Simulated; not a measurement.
**C₅H₇F₃O₅Ti: one molecule under many settings**

Aim: run C₅H₇F₃O₅Ti under a spread of inputs, and see what each costs and gives.

Computed with an electronic-structure code, Gaussian basis. Level: the settings change from run to run.

### Step 1. The geometry

The geometry comes from an earlier relaxation with PBE0-D4 in a triple-zeta def2 set; it is a stationary point, not always the lowest conformer.

SMILES `CC1=CC(C(F)(F)F)=[O+][Ti-]([OH])([OH])([OH])[O]1`, 21 atoms, charge 0, spin multiplicity 1.

Atoms are counted from 1 here; the program's logs count them from 0.

Bond lengths: C1–C2 1.492 Å, C1–H15 1.088 Å, C1–H16 1.092 Å, C1–H17 1.093 Å, C2–C3 1.408 Å, C2–O14 1.254 Å, C3–C4 1.374 Å, C3–H18 1.078 Å, C4–C5 1.532 Å, C4–O9 1.265 Å, C5–F6 1.333 Å, C5–F7 1.333 Å, C5–F8 1.333 Å, O9–Ti10 2.052 Å, Ti10–O11 1.807 Å, Ti10–O12 1.806 Å, Ti10–O13 1.808 Å, Ti10–O14 2.029 Å and more. Angles: C2–C1–H15 112.4°, C2–C1–H16 108.8°, C2–C1–H17 108.8°, H15–C1–H16 109.8°, H15–C1–H17 109.8°, H16–C1–H17 107.0°, C1–C2–C3 120.7°, C1–C2–O14 117.0°, C3–C2–O14 122.3°, C2–C3–C4 119.6°, C2–C3–H18 120.3°, C4–C3–H18 120.1°, C3–C4–C5 119.6°, C3–C4–O9 127.5°, C5–C4–O9 112.8°, C4–C5–F6 110.2°, C4–C5–F7 112.6°, C4–C5–F8 110.2° and more.

### Step 2. PBE-QIDH/cc-pVTZ-DK

This run has atoms shaken by 0.08 Å, density fitting with def2-universal-jkfit, finite nuclei, high accuracy, the search for lower states set to off.

File in.yaml:

```yaml
crystal:
  periodic: [false, false, false]
  atoms:
    - {symbol: C, position_ang: [-1.991848, -1.503848, 1.664335]}
    - {symbol: C, position_ang: [-0.981095, -0.706841, 0.904257]}
    - {symbol: C, position_ang: [-1.478996, 0.113014, -0.184712]}
    - {symbol: C, position_ang: [-0.572159, 0.527125, -1.036620]}
    - {symbol: C, position_ang: [-1.094255, 1.781750, -2.028231]}
    - {symbol: F, position_ang: [-0.704625, 2.909373, -1.850499]}
    - {symbol: F, position_ang: [-2.451276, 1.695431, -2.172519]}
    - {symbol: F, position_ang: [-0.847883, 1.314519, -3.363561]}
    - {symbol: O, position_ang: [0.483222, 0.677972, -0.758233]}
    - {symbol: Ti, position_ang: [1.799393, -0.284115, 0.371028]}
    - {symbol: O, position_ang: [2.377440, -2.020334, 0.103012]}
    - {symbol: O, position_ang: [3.230647, 0.569812, -0.743456]}
    - {symbol: O, position_ang: [2.324642, 0.228047, 1.975643]}
    - {symbol: O, position_ang: [0.060575, -0.922457, 1.185830]}
    - {symbol: H, position_ang: [-3.046986, -1.236957, 1.463313]}
    - {symbol: H, position_ang: [-1.795305, -2.413248, 1.860727]}
    - {symbol: H, position_ang: [-1.828321, -1.065579, 2.806200]}
    - {symbol: H, position_ang: [-2.742608, 0.269288, -0.439696]}
    - {symbol: H, position_ang: [3.199590, -2.305039, -0.456429]}
    - {symbol: H, position_ang: [2.861973, 1.175815, -1.429541]}
    - {symbol: H, position_ang: [2.974199, 0.919634, 2.015900]}
basis:
  gaussian: {orbitals: cc-pVTZ-DK, fitting: {mean_field: def2-universal-jkfit}, nuclear_model: gaussian}
hamiltonian: {xc: {name: PBE-QIDH}}
accuracy: high
scf: {lower_state_search: off}
```

Run with:

```
$ dft run in.yaml --threads 11 --pin off --events-out ev --progress --plain --max-ram 110592MiB --backend cuda --devices 0, --max-vram 75GiB
```

What it wrote:

```text
Functional definition: PBE-QIDH
  name "PBE-QIDH"
  cite "Brémond, Sancho-García, Pérez-Jiménez & Adamo, J. Chem. Phys. 141, 031101 (2014) doi:10.1063/1.4890314"
  cite "Perdew, Burke & Ernzerhof, Phys. Rev. Lett. 77, 3865 (1996) doi:10.1103/PhysRevLett.77.3865"
  parameter a = 3^(-1/3)
  parameter c = 1/3
  exchange = (1 - a)*pbe_x + a*exact_x
  correlation = (1 - c)*pbe_c + c*(mp2_os + mp2_ss)
these checks for a lower state are left out or cut short: stability, starts, cluster_reference, orbital_swaps, neighbouring_geometries, increment
1381 factors; integrals over basis functions are off by at most 1.0e0 eV
mean field evaluation 1: about -46855.6574 eV, gradient 1.1e2 eV
mean field evaluation 2: about -46855.6591 eV, gradient 1.1e2 eV
mean field evaluation 4: about -46872.6683 eV, gradient 3.7e1 eV
mean field evaluation 8: about -46875.0299 eV, gradient 2.8e-1 eV
mean field evaluation 16: about -46875.0304 eV, gradient 1.1e-3 eV
mean field -46875.03041218 eV, -1722.6255946109 hartree, gradient 3.6e-8 eV, S^2 0.000000; 0 other end points of the search recorded, 0 dependent functions left out
18 core orbitals not correlated: weight in the atoms' cores, before any rotation towards them, 1.000 or more for the frozen orbitals, at most 0.000 for the correlated occupied ones
reference -46875.03041476 eV, -1722.6255947055 hartree; 45, 45 occupied and 493, 493 virtual orbitals, 1381 factors
second order -97.44083415 eV of doubles, -0.00000000 eV of singles
Total energy: -46907.51069281 eV, -1723.8192229079 hartree
Relativity: scalar
Checks for a lower state left out: stability, starts, cluster_reference, orbital_swaps, neighbouring_geometries, increment
```

It took 3.3 s on 1 × H100 with 11 threads of AMD EPYC 7R13, shared host; peak host memory 2.4 GiB.

### Step 3. RPBE/cc-pVTZ

Set apart from the defaults: unrestricted orbitals, high accuracy.

File in.yaml:

```yaml
crystal:
  periodic: [false, false, false]
  atoms:
    - {symbol: C, position_ang: [-2.059458, -1.437225, 1.767276]}
    - {symbol: C, position_ang: [-1.098218, -0.717493, 0.882139]}
    - {symbol: C, position_ang: [-1.560932, 0.114154, -0.156069]}
    - {symbol: C, position_ang: [-0.656003, 0.767664, -0.957417]}
    - {symbol: C, position_ang: [-1.158859, 1.673367, -2.086406]}
    - {symbol: F, position_ang: [-0.719774, 2.919251, -1.906331]}
    - {symbol: F, position_ang: [-2.489725, 1.714323, -2.156079]}
    - {symbol: F, position_ang: [-0.700476, 1.241231, -3.261309]}
    - {symbol: O, position_ang: [0.605895, 0.724198, -0.888897]}
    - {symbol: Ti, position_ang: [1.900520, -0.268318, 0.355279]}
    - {symbol: O, position_ang: [2.382216, -1.988404, 0.080035]}
    - {symbol: O, position_ang: [3.136588, 0.568661, -0.661773]}
    - {symbol: O, position_ang: [2.367173, 0.358109, 1.985354]}
    - {symbol: O, position_ang: [0.123029, -0.889986, 1.109874]}
    - {symbol: H, position_ang: [-3.096340, -1.241456, 1.500823]}
    - {symbol: H, position_ang: [-1.857944, -2.509360, 1.709144]}
    - {symbol: H, position_ang: [-1.880135, -1.134681, 2.801707]}
    - {symbol: H, position_ang: [-2.618977, 0.238210, -0.322044]}
    - {symbol: H, position_ang: [3.160706, -2.200581, -0.440234]}
    - {symbol: H, position_ang: [2.957812, 1.158580, -1.396280]}
    - {symbol: H, position_ang: [3.138502, 0.920460, 2.088406]}
basis:
  gaussian: {orbitals: cc-pVTZ}
magnetization: {spin_polarized: true, initial_magnetization: 0}
hamiltonian: {xc: {name: RPBE}}
accuracy: high
output: {forces: true}
```

Same command.

What it wrote:

```text
Functional definition: RPBE
  name "RPBE"
  cite "Hammer, Hansen & Nørskov, Phys. Rev. B 59, 7413 (1999) doi:10.1103/PhysRevB.59.7413"
  cite "Perdew, Burke & Ernzerhof, Phys. Rev. Lett. 77, 3865 (1996) doi:10.1103/PhysRevLett.77.3865"
  parameter kappa = 0.804
  parameter beta = 0.06672455060314922
  exchange = rpbe_x(kappa = kappa, mu = beta*pi^2/3)
  correlation = pbe_c(beta = beta)
10370 factors; integrals over basis functions are off by at most 5.8e-8 eV
mean field evaluation 1: about -46781.7183 eV, gradient 9.8e1 eV
mean field evaluation 2: about -46264.2946 eV, gradient 4.1e2 eV
mean field evaluation 4: about -46784.5738 eV, gradient 1.0e2 eV
mean field evaluation 8: about -46813.2505 eV, gradient 2.4e0 eV
mean field evaluation 16: about -46813.2622 eV, gradient 9.2e-3 eV
mean field evaluation 32: about -46813.2622 eV, gradient 7.7e-8 eV
mean field -46813.26224134 eV, -1720.3556562005 hartree, gradient 7.7e-8 eV, S^2 0.000000; 0 other end points of the search recorded, 0 dependent functions left out
the calculation of the forces begins
reference -46813.26224917 eV, -1720.3556564880 hartree; 63, 63 occupied and 493, 493 virtual orbitals, 10370 factors
Total energy: -46813.26224917 eV, -1720.3556564880 hartree
Atom 0 at    -2.059458    -1.437225     1.767276 Å, force    -0.220449    -0.148070     0.181816 eV/Å
Atom 1 at    -1.098218    -0.717493     0.882139 Å, force    -0.866532     0.107733    -0.143619 eV/Å
Atom 2 at    -1.560932     0.114154    -0.156069 Å, force    -0.446547    -0.131459     0.155970 eV/Å
Atom 3 at    -0.656003     0.767664    -0.957417 Å, force    -0.538655     0.192425    -0.240814 eV/Å
Atom 4 at    -1.158859     1.673367    -2.086406 Å, force     0.140793    -0.382953     0.475233 eV/Å
Atom 5 at    -0.719774     2.919251    -1.906331 Å, force     0.456443     1.273801     0.205845 eV/Å
Atom 6 at    -2.489725     1.714323    -2.156079 Å, force    -1.358660     0.053308    -0.085190 eV/Å
Atom 7 at    -0.700476     1.241231    -3.261309 Å, force     0.476539    -0.462969    -1.197578 eV/Å
Atom 8 at     0.605895     0.724198    -0.888897 Å, force     0.953875     0.181919    -0.215684 eV/Å
Atom 9 at     1.900520    -0.268318     0.355279 Å, force    -0.303481     0.026626    -0.032700 eV/Å
Atom 10 at     2.382216    -1.988404     0.080035 Å, force    -0.112043    -0.829470     0.121443 eV/Å
Atom 11 at     3.136588     0.568661    -0.661773 Å, force     0.729567     0.127363    -0.147314 eV/Å
Atom 12 at     2.367173     0.358109     1.985354 Å, force    -0.116282     0.049198     0.836304 eV/Å
Atom 13 at     0.123029    -0.889986     1.109874 Å, force     0.982842    -0.363131     0.461809 eV/Å
Atom 14 at    -3.096340    -1.241456     1.500823 Å, force    -0.256115     0.019378    -0.029502 eV/Å
Atom 15 at    -1.857944    -2.509360     1.709144 Å, force     0.010029    -0.268373     0.019249 eV/Å
Atom 16 at    -1.880135    -1.134681     2.801707 Å, force     0.005203     0.041521     0.265855 eV/Å
Atom 17 at    -2.618977     0.238210    -0.322044 Å, force    -0.244677     0.017978    -0.025223 eV/Å
Atom 18 at     3.160706    -2.200581    -0.440234 Å, force     0.388774    -0.105339    -0.270276 eV/Å
Atom 19 at     2.957812     1.158580    -1.396280 Å, force    -0.065226     0.309780    -0.384851 eV/Å
Atom 20 at     3.138502     0.920460     2.088406 Å, force     0.384601     0.290738     0.049226 eV/Å
Dipole moment:    -0.311294    -0.030160     0.034749 e Å
```

It took 15 s on 1 × H100 with 11 threads of AMD EPYC 7R13, shared host; peak host memory 2.8 GiB.

Largest force 1.370 eV/Å, dipole 1.51 D, ⟨S²⟩ 0.000.

### Step 4. revPBE/cc-pVDZ

This run has the search for lower states set to light.

in.yaml, as its differences from that of step 3:

```diff
@@ -25,6 +25,5 @@
 basis:
-  gaussian: {orbitals: cc-pVTZ}
-magnetization: {spin_polarized: true, initial_magnetization: 0}
-hamiltonian: {xc: {name: RPBE}}
-accuracy: high
+  gaussian: {orbitals: cc-pVDZ}
+hamiltonian: {xc: {name: revPBE}}
+scf: {lower_state_search: light}
 output: {forces: true}
```

Run with:

```
$ dft run in.yaml --threads 11 --pin off --events-out ev --progress --plain --max-ram 110592MiB --backend cpu
```

What it wrote:

```text
Functional definition: revPBE
  name "revPBE"
  cite "Zhang & Yang, Phys. Rev. Lett. 80, 890 (1998) doi:10.1103/PhysRevLett.80.890"
  cite "Perdew, Burke & Ernzerhof, Phys. Rev. Lett. 77, 3865 (1996) doi:10.1103/PhysRevLett.77.3865"
  parameter kappa = 1.245
  parameter beta = 0.06672455060314922
  exchange = pbe_x(kappa = kappa, mu = beta*pi^2/3)
  correlation = pbe_c(beta = beta)
2854 factors; their error is unknown
mean field evaluation 1: about -46772.9742 eV, gradient 1.2e2 eV
mean field evaluation 2: about -46316.6623 eV, gradient 4.9e2 eV
mean field evaluation 4: about -46774.8348 eV, gradient 1.2e2 eV
mean field evaluation 8: about -46798.7259 eV, gradient 3.1e0 eV
mean field evaluation 16: about -46798.6070 eV, gradient 6.1e-2 eV
mean field -46798.60700776 eV, -1719.8170863001 hartree, gradient 6.1e-5 eV, S^2 0.000000; 0 other end points of the search recorded, 0 dependent functions left out
the calculation of the forces begins
reference -46798.60711765 eV, -1719.8170903384 hartree; 63, 63 occupied and 197, 197 virtual orbitals, 2854 factors
Total energy: -46798.60711765 eV, -1719.8170903384 hartree
Atom 0 at    -2.059458    -1.437225     1.767276 Å, force    -0.070297    -0.018700     0.021617 eV/Å
Atom 1 at    -1.098218    -0.717493     0.882139 Å, force    -1.157362     0.068083    -0.097535 eV/Å
Atom 2 at    -1.560932     0.114154    -0.156069 Å, force    -0.408144    -0.182830     0.219909 eV/Å
Atom 3 at    -0.656003     0.767664    -0.957417 Å, force    -0.730624     0.391538    -0.490155 eV/Å
Atom 4 at    -1.158859     1.673367    -2.086406 Å, force     0.208836    -0.482086     0.599159 eV/Å
Atom 5 at    -0.719774     2.919251    -1.906331 Å, force     0.504523     1.359652     0.222492 eV/Å
Atom 6 at    -2.489725     1.714323    -2.156079 Å, force    -1.485458     0.036630    -0.066145 eV/Å
Atom 7 at    -0.700476     1.241231    -3.261309 Å, force     0.526154    -0.496767    -1.277594 eV/Å
Atom 8 at     0.605895     0.724198    -0.888897 Å, force     1.414326     0.128153    -0.143504 eV/Å
Atom 9 at     1.900520    -0.268318     0.355279 Å, force    -0.064733    -0.023700     0.031797 eV/Å
Atom 10 at     2.382216    -1.988404     0.080035 Å, force    -0.493947    -0.465325     0.349149 eV/Å
Atom 11 at     3.136588     0.568661    -0.661773 Å, force     0.564022    -0.241239     0.307380 eV/Å
Atom 12 at     2.367173     0.358109     1.985354 Å, force    -0.492955    -0.252795     0.525105 eV/Å
Atom 13 at     0.123029    -0.889986     1.109874 Å, force     1.446579    -0.382369     0.490438 eV/Å
Atom 14 at    -3.096340    -1.241456     1.500823 Å, force    -0.551635     0.072513    -0.101998 eV/Å
Atom 15 at    -1.857944    -2.509360     1.709144 Å, force     0.071095    -0.563490     0.010699 eV/Å
Atom 16 at    -1.880135    -1.134681     2.801707 Å, force     0.060191     0.117622     0.552131 eV/Å
Atom 17 at    -2.618977     0.238210    -0.322044 Å, force    -0.569095     0.066715    -0.089394 eV/Å
Atom 18 at     3.160706    -2.200581    -0.440234 Å, force     0.683755    -0.173440    -0.465302 eV/Å
Atom 19 at     2.957812     1.158580    -1.396280 Å, force    -0.132288     0.542535    -0.675000 eV/Å
Atom 20 at     3.138502     0.920460     2.088406 Å, force     0.677058     0.499301     0.076753 eV/Å
Dipole moment:    -0.316135     0.002683    -0.005791 e Å
```

Run time: 2.7 s. Hardware: 11 threads of AMD EPYC 7R13, shared host; peak memory 0.65 GiB.

Largest force 1.575 eV/Å, dipole 1.52 D.

### Step 5. B97/cc-pVTZ-DK

in.yaml, as its differences from that of step 4:

```diff
@@ -25,5 +25,3 @@
 basis:
-  gaussian: {orbitals: cc-pVDZ}
-hamiltonian: {xc: {name: revPBE}}
-scf: {lower_state_search: light}
-output: {forces: true}
+  gaussian: {orbitals: cc-pVTZ-DK}
+hamiltonian: {xc: {name: B97}}
```

Run with:

```
$ dft run in.yaml --threads 11 --pin off --events-out ev --progress --plain --max-ram 110592MiB --backend cuda --devices 0, --max-vram 75GiB
```

What it wrote:

```text
Functional definition: B97
  name "B97"
  cite "Becke, J. Chem. Phys. 107, 8554 (1997) doi:10.1063/1.475007"
  parameter cx = 0.1943
  parameter cx0 = 0.8094
  parameter cx1 = 0.5073
  parameter cx2 = 0.7481
  parameter css0 = 0.1737
  parameter css1 = 2.3487
  parameter css2 = -2.4868
  parameter cos0 = 0.9454
  parameter cos1 = 0.7471
  parameter cos2 = -4.5961
  exchange = spin_sum(e_x_unif_s*poly(b97_u_x, cx0, cx1, cx2)) + cx*exact_x
  correlation = spin_sum(e_c_pw_same_spin*poly(b97_u_same, css0, css1, css2))
      + integral(e_c_pw_opposite_spin*poly(b97_u_opposite, cos0, cos1, cos2))
3084 factors; their error is unknown
mean field evaluation 1: about -46913.2039 eV, gradient 1.3e2 eV
mean field evaluation 2: about -46525.8219 eV, gradient 5.4e2 eV
mean field evaluation 4: about -46934.1617 eV, gradient 6.0e1 eV
mean field evaluation 8: about -46940.3019 eV, gradient 6.1e-1 eV
mean field evaluation 16: about -46940.4042 eV, gradient 8.6e-3 eV
mean field -46940.40424457 eV, -1725.0280386392 hartree, gradient 2.3e-5 eV, S^2 0.000000; 0 other end points of the search recorded, 0 dependent functions left out
reference -46940.40430161 eV, -1725.0280407355 hartree; 63, 63 occupied and 493, 493 virtual orbitals, 3084 factors
Total energy: -46940.40430161 eV, -1725.0280407355 hartree
Relativity: scalar
```

It took 3.5 s on 1 × H100 with 11 threads of AMD EPYC 7R13, shared host; peak host memory 1.3 GiB.

### Step 6. wB97M-V/def2-SVP

Set apart from the defaults: a grid of angular degree 23, a point charge of 0.50 e beside it, high accuracy.

in.yaml, as its differences from that of step 5:

```diff
@@ -25,3 +25,5 @@
 basis:
-  gaussian: {orbitals: cc-pVTZ-DK}
-hamiltonian: {xc: {name: B97}}
+  gaussian: {orbitals: def2-SVP, final_grid: {core_spheres: 8, valence_spheres: 7, degree: 23}, point_charges: [{charge: 0.50, position_ang: [5.804, 0.351, 0.457]}]}
+hamiltonian: {xc: {name: wB97M-V}}
+accuracy: high
+output: {forces: true}
```

Run with:

```
$ dft run in.yaml --threads 11 --pin off --events-out ev --progress --plain --max-ram 110592MiB --backend cpu
```

What it wrote:

```text
Functional definition: wB97M-V
  name "wB97M-V"
  cite "Mardirossian & Head-Gordon, J. Chem. Phys. 144, 214110 (2016) doi:10.1063/1.4952647"
  cite "Becke, J. Chem. Phys. 107, 8554 (1997) doi:10.1063/1.475007"
  cite "Vydrov & Van Voorhis, J. Chem. Phys. 133, 244103 (2010) doi:10.1063/1.3521275"
  # Of w^i u^j: cxij and so on, Table III.
  parameter omega = 0.3/bohr
  parameter cx = 0.15
  parameter cx01 = 1.007
  parameter cx10 = 0.259
  parameter css00 = 0.443
  parameter css04 = -1.437
  parameter css10 = -4.535
  parameter css20 = -3.390
  parameter css43 = 4.278
  parameter cos00 = 1.000
  parameter cos10 = 1.358
  parameter cos20 = 2.924
  parameter cos21 = -8.812
  parameter cos60 = -1.390
  parameter cos61 = 9.142
  parameter b = 6.0
  parameter c = 0.01
  gx(w, u) = 1 - cx + cx01*u + cx10*w
  gss(w, u) = css00 + css04*u^4 + css10*w + css20*w^2 + css43*w^4*u^3
  gos(w, u) = cos00 + cos10*w + (cos20 + cos21*u)*w^2 + (cos60 + cos61*u)*w^6
  exchange = spin_sum(e_x_unif_sr(omega)*gx(b97_w, b97_u_x)) + cx*exact_x_sr(omega) + exact_x_lr(omega)
  correlation = spin_sum(e_c_pw_mod_same_spin*gss(b97_w, b97_u_same))
      + integral(e_c_pw_mod_opposite_spin*gos(b97_w_opposite, b97_u_opposite)) + vv10(b, c)
5968 factors; integrals over basis functions are off by at most 1.9e-7 eV
754 factors; integrals over basis functions are off by at most 2.5e-9 eV
mean field evaluation 1: about -46754.0773 eV, gradient 1.1e2 eV
mean field evaluation 2: about -46661.3263 eV, gradient 2.8e2 eV
mean field evaluation 4: about -46776.1331 eV, gradient 1.7e1 eV
mean field evaluation 8: about -46777.0481 eV, gradient 1.1e0 eV
mean field evaluation 16: about -46777.0519 eV, gradient 3.8e-3 eV
mean field evaluation 32: about -46777.0519 eV, gradient 1.6e-7 eV
mean field -46777.05192476 eV, -1719.0249516105 hartree, gradient 4.1e-8 eV, S^2 0.000000; 0 other end points of the search recorded, 0 dependent functions left out
the calculation of the forces begins
reference -46777.05193560 eV, -1719.0249520089 hartree; 63, 63 occupied and 185, 185 virtual orbitals, 5968 factors
Total energy: -46777.05193560 eV, -1719.0249520089 hartree
Atom 0 at    -2.059458    -1.437225     1.767276 Å, force     0.001507     0.026952    -0.033703 eV/Å
Atom 1 at    -1.098218    -0.717493     0.882139 Å, force    -0.243164    -0.112040     0.135072 eV/Å
Atom 2 at    -1.560932     0.114154    -0.156069 Å, force    -0.012807     0.071360    -0.090168 eV/Å
Atom 3 at    -0.656003     0.767664    -0.957417 Å, force    -0.391988     0.180241    -0.225687 eV/Å
Atom 4 at    -1.158859     1.673367    -2.086406 Å, force    -0.129831     0.130629    -0.181366 eV/Å
Atom 5 at    -0.719774     2.919251    -1.906331 Å, force     0.088738     0.003958     0.089344 eV/Å
Atom 6 at    -2.489725     1.714323    -2.156079 Å, force    -0.024232    -0.072484     0.092626 eV/Å
Atom 7 at    -0.700476     1.241231    -3.261309 Å, force     0.087590    -0.082569     0.023061 eV/Å
Atom 8 at     0.605895     0.724198    -0.888897 Å, force     0.805281    -0.144410     0.194161 eV/Å
Atom 9 at     1.900520    -0.268318     0.355279 Å, force    -0.392852    -0.300983     0.097503 eV/Å
Atom 10 at     2.382216    -1.988404     0.080035 Å, force    -0.157446     0.700283     0.268353 eV/Å
Atom 11 at     3.136588     0.568661    -0.661773 Å, force     0.410684    -0.293077     0.514669 eV/Å
Atom 12 at     2.367173     0.358109     1.985354 Å, force    -0.040462    -0.325451    -0.500217 eV/Å
Atom 13 at     0.123029    -0.889986     1.109874 Å, force     0.649835     0.048364    -0.040327 eV/Å
Atom 14 at    -3.096340    -1.241456     1.500823 Å, force    -0.239825     0.035438    -0.049361 eV/Å
Atom 15 at    -1.857944    -2.509360     1.709144 Å, force     0.053728    -0.237974    -0.010066 eV/Å
Atom 16 at    -1.880135    -1.134681     2.801707 Å, force     0.048936     0.063516     0.229992 eV/Å
Atom 17 at    -2.618977     0.238210    -0.322044 Å, force    -0.313403     0.052546    -0.070067 eV/Å
Atom 18 at     3.160706    -2.200581    -0.440234 Å, force     0.127834    -0.138573    -0.196989 eV/Å
Atom 19 at     2.957812     1.158580    -1.396280 Å, force    -0.208282     0.174051    -0.252545 eV/Å
Atom 20 at     3.138502     0.920460     2.088406 Å, force     0.035767     0.212969     0.119935 eV/Å
Dipole moment:    -0.550750    -0.077659     0.042951 e Å
```

Wall time 33 s (11 threads of AMD EPYC 7R13, shared host); peak memory 3 GiB.

Largest force 0.841 eV/Å, dipole 2.68 D.

(Part 1 of 2 ends here.)
